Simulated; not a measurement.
# CH₄BClSi: reading failed and doubtful runs

3 inputs were typed for CH₄BClSi. Each is run as it stands; the log then has to tell whether the result can be used.

The runs use an electronic-structure code, Gaussian basis; the settings change from run to run.

### Step 1. The molecule

The geometry comes from an earlier relaxation with PBE0-D4 in a triple-zeta def2 set; it is a stationary point, not always the lowest conformer.

SMILES `ClB1C[SiH2]1`, 8 atoms, charge 0, spin multiplicity 1.

Atoms are counted from 1 here; the program's logs count them from 0.

Bond lengths: Cl1–B2 1.726 Å, B2–C3 1.512 Å, B2–Si4 1.928 Å, C3–Si4 1.958 Å, C3–H5 1.094 Å, C3–H6 1.088 Å, Si4–H7 1.480 Å, Si4–H8 1.484 Å. Angles: Cl1–B2–C3 134.9°, Cl1–B2–Si4 146.0°, C3–B2–Si4 68.1°, B2–C3–Si4 66.1°, B2–C3–H5 116.4°, B2–C3–H6 124.4°, Si4–C3–H5 95.4°, Si4–C3–H6 134.9°, H5–C3–H6 111.6°, B2–Si4–C3 45.8°, B2–Si4–H7 125.6°, B2–Si4–H8 121.7°, C3–Si4–H7 108.5°, C3–Si4–H8 122.6°, H7–Si4–H8 112.3°.

### Step 2. Try 1

Input file in.yaml:

```yaml
crystal:
  periodic: [false, false, false]
  atoms:
    - {symbol: Cl, position_ang: [-2.404600, 0.986590, 0.073827]}
    - {symbol: B, position_ang: [-1.174434, 0.335042, -0.270096]}
    - {symbol: C, position_ang: [0.340956, 0.627057, 0.304506]}
    - {symbol: Si, position_ang: [0.164993, -0.939059, -0.396232]}
    - {symbol: H, position_ang: [1.138910, 1.190606, -0.559920]}
    - {symbol: H, position_ang: [0.492205, 1.229605, 1.595661]}
    - {symbol: H, position_ang: [1.176286, -1.283280, -1.086017]}
    - {symbol: Xx, position_ang: [0.128099, -2.304028, 0.781652]}
basis:
  gaussian: {orbitals: x2c-TZVPPall}
magnetization: {spin_polarized: true, initial_magnetization: 2}
hamiltonian: {xc: {name: PBEsol}, dispersion: d3bjatm}
output: {forces: true}
```

Run with:

```
$ dft run in.yaml --threads 2 --pin off --events-out ev --progress --plain --max-ram 4352MiB
```

What it wrote:

```text
Error: YAML parse error: error: line 11 column 16: `Xx` is not an element symbol (H … Og, case-exact)
  --> <input>:11:16
   |
 9 |     - {symbol: H, position_ang: [0.492205, 1.229605, 1.595661]}
10 |     - {symbol: H, position_ang: [1.176286, -1.283280, -1.086017]}
11 |     - {symbol: Xx, position_ang: [0.128099, -2.304028, 0.781652]}
   |                ^ `Xx` is not an element symbol (H … Og, case-exact)
12 | basis:
13 |   gaussian: {orbitals: x2c-TZVPPall}
   |
```

Wall time 0.05 s (2 threads of Arm Neoverse V2, shared host).

What is wrong: Refused before any calculation. An element symbol is wrong. It also asks for charge 0 and multiplicity 3, another species or state than the molecule above. Its coordinates are also moved off the relaxed structure. Cure: correct the symbol, and set charge and spin to those of the species named.

### Step 3. Try 2

Input file in.yaml:

```yaml
crystal:
  periodic: [false, false, false]
  atoms:
    - {symbol: Cl, position_ang: [-2.568171, 0.868463, -0.067231]}
    - {symbol: B, position_ang: [-1.032787, 0.433241, -0.282817]}
    - {symbol: C, position_ang: [0.441763, 0.671719, 0.329634]}
    - {symbol: Si, position_ang: [0.183184, -0.969951, -0.169586]}
    - {symbol: H, position_ang: [1.025930, 1.130737, -0.319883]}
    - {symbol: H, position_ang: [0.562870, 1.186183, 1.393802]}
    - {symbol: H, position_ang: [1.327221, -1.198415, -1.491941]}
    - {symbol: H, position_ang: [0.117059, -2.177118, 0.449018]}
basis:
  gaussian: {orbitals: def2-SVPD}
magnetization: {spin_polarized: true, initial_magnetization: 3}
hamiltonian: {xc: {name: r2SCAN0}}
```

The command is unchanged.

What it wrote:

```text
Error: a molecule whose nuclei and cores have a total charge of 46 cannot have a net charge of 0 together with 3 unpaired electrons
```

Run time: 0.05 s. Hardware: 2 threads of Arm Neoverse V2, shared host.

**Diagnosis.** The program refused the input. The number of unpaired electrons doesn't fit the electron count. Its coordinates are also moved off the relaxed structure. Fix: make charge and initial_magnetization agree: an even electron count takes an even number of unpaired electrons.

### Step 4. Try 3

Input file in.yaml:

```yaml
crystal:
  periodic: [false, false, false]
  atoms:
    - {symbol: Cl, position_ang: [-2.696457, 1.003922, 0.103023]}
    - {symbol: B, position_ang: [-1.037899, 0.445944, -0.129546]}
    - {symbol: C, position_ang: [0.418653, 0.774658, 0.350610]}
    - {symbol: Si, position_ang: [1.520161, 1.438749, -0.153054]}
    - {symbol: H, position_ang: [1.220161, 1.138749, -0.203054]}
    - {symbol: H, position_ang: [0.507261, 1.171003, 1.361733]}
    - {symbol: H, position_ang: [1.304862, -1.199919, -1.490727]}
    - {symbol: H, position_ang: [0.055682, -2.376998, 0.590725]}
basis:
  gaussian: {orbitals: aug-cc-pVTZ, nuclear_model: gaussian}
magnetization: {spin_polarized: true, initial_magnetization: 2}
hamiltonian: {xc: {name: BHLYP}, dispersion: d3bjatm}
output: {forces: true}
```

Launched as before.

What it wrote:

```text
Functional definition: BHLYP
  name "BHLYP"
  cite "Becke, J. Chem. Phys. 98, 1372 (1993) doi:10.1063/1.464304"
  cite "Becke, Phys. Rev. A 38, 3098 (1988) doi:10.1103/PhysRevA.38.3098"
  cite "Lee, Yang & Parr, Phys. Rev. B 37, 785 (1988) doi:10.1103/PhysRevB.37.785"
  parameter a = 0.5
  exchange = (1 - a)*b88_x + a*exact_x
  correlation = lyp_c
1532 factors; their error is unknown
mean field evaluation 1: about -22071.3601 eV, gradient 4.7e1 eV
mean field evaluation 2: about -22069.5909 eV, gradient 4.7e1 eV
mean field evaluation 4: about -22081.2376 eV, gradient 4.1e0 eV
mean field evaluation 8: about -22081.4306 eV, gradient 4.8e-1 eV
mean field evaluation 16: about -22082.4152 eV, gradient 6.4e-1 eV
mean field evaluation 32: about -22082.4594 eV, gradient 2.0e0 eV
mean field evaluation 64: about -22082.4195 eV, gradient 7.2e-2 eV
mean field evaluation 96: about -22082.5202 eV, gradient 7.7e-2 eV
Error: SIGTERM received: run cancelled behind 100 evaluations of the mean field
```

Run time: 91 s. Hardware: 2 threads of Arm Neoverse V2, shared host.

**Diagnosis.** The run hit its time limit. One atom was put on top of another. The shortest distance is 0.43 Å (Si4–H5), against 1.09 Å in the relaxed molecule. It also asks for charge 0 and multiplicity 3, another species or state than the molecule above. Its coordinates are also moved off the relaxed structure. Cure: restore the atom's position, and set charge and spin to those of the species named.

### Step 5. Summary

```
try                level    ended                                                            cause    time
  1  PBEsol/x2c-TZVPPall  refused                                       an element symbol is wrong  0.05 s
  2    r2SCAN0/def2-SVPD  refused  the number of unpaired electrons doesn't fit the electron count  0.05 s
  3    BHLYP/aug-cc-pVTZ  timeout                               one atom was put on top of another    91 s
```

2 refused, 1 timeout. A refusal costs next to no computing time.
